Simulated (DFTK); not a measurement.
A run of DFTK 0.8.2 is set up as follows.

File run.jl:

```julia
using DFTK
using PseudoPotentialData
using Unitful, UnitfulAtomic
using LinearAlgebra, Printf
include("save.jl")
disable_threading()

# lattice vectors are the columns
lattice = austrip(1u"Å") * [           0.0          2.325          2.325;
                    2.325            0.0          2.325;
                    2.325          2.325            0.0]
symbols   = [:Zr, :B]
positions = [[0.0, 0.0, 0.0],
             [0.5, 0.5, 0.5]]
pseudopotentials = PseudoFamily("dojo.nc.sr.pbe.v0_4_1.standard.upf")
elements = Dict(s => ElementPsp(s, pseudopotentials) for s in unique(symbols))
atoms    = [elements[s] for s in symbols]

build_model(lattice, positions; symmetries=true) =
    model_DFT(lattice, atoms, positions;
              functionals=PBE(),
              temperature=austrip(0.05u"eV"),
              smearing=Smearing.FermiDirac(),
              symmetries)
Ecut  = 38.0  # hartree
kgrid = [10, 10, 10]
tol   = 1e-6
to_GPa = ustrip(uconvert(u"GPa", 1u"hartree/bohr^3"))

model = build_model(lattice, positions)
basis = PlaneWaveBasis(model; Ecut, kgrid)
display(basis)
scfres = self_consistent_field(basis;
                               tol,
                               nbandsalg=AdaptiveBands(model; n_bands_converge=12))
display(scfres.energies)
@printf "Fermi level: %.6f eV\n" ustrip(auconvert(u"eV", something(scfres.εF, NaN)))
forces = compute_forces_cart(scfres)
println("Forces (eV/Å)")
for (s, f) in zip(symbols, forces)
    @printf "%-3s %12.6f %12.6f %12.6f\n" s ustrip.(auconvert.(u"eV/Å", f))...
end
stress = compute_stresses_cart(scfres)
println("Stress (GPa)")
display(round.(stress * to_GPa; digits=4))
println("Levels at the first k-point (eV): ", round.(ustrip.(auconvert.(u"eV", scfres.eigenvalues[1][1:scfres.n_bands_converge])); digits=4))
save_scf!(scfres; forces, stress)
```

Potentials or basis: dojo.nc.sr.pbe.v0_4_1.standard.upf (PBE).

The run is started by

```sh
$ julia --threads=1 run.jl  # save.jl only writes the numbers to a file and isn't shown; printed stress counts tension as positive; times include loading and compiling
```

**Question.** What does it give for the pressure?

**Answer.** 34.6 GPa.

**Question.** What does it give for the band gap on the k mesh?

**Answer.** None (metal or under the smearing width).

Caveat: the pressure on the cell as given is tens of GPa.

Time and hardware: the PBE single point behind this (2 atoms in its input) needed 80 s of wall time on one thread of Intel Xeon Platinum 8488C (Sapphire Rapids). The host was shared with other jobs, which can slow a run.
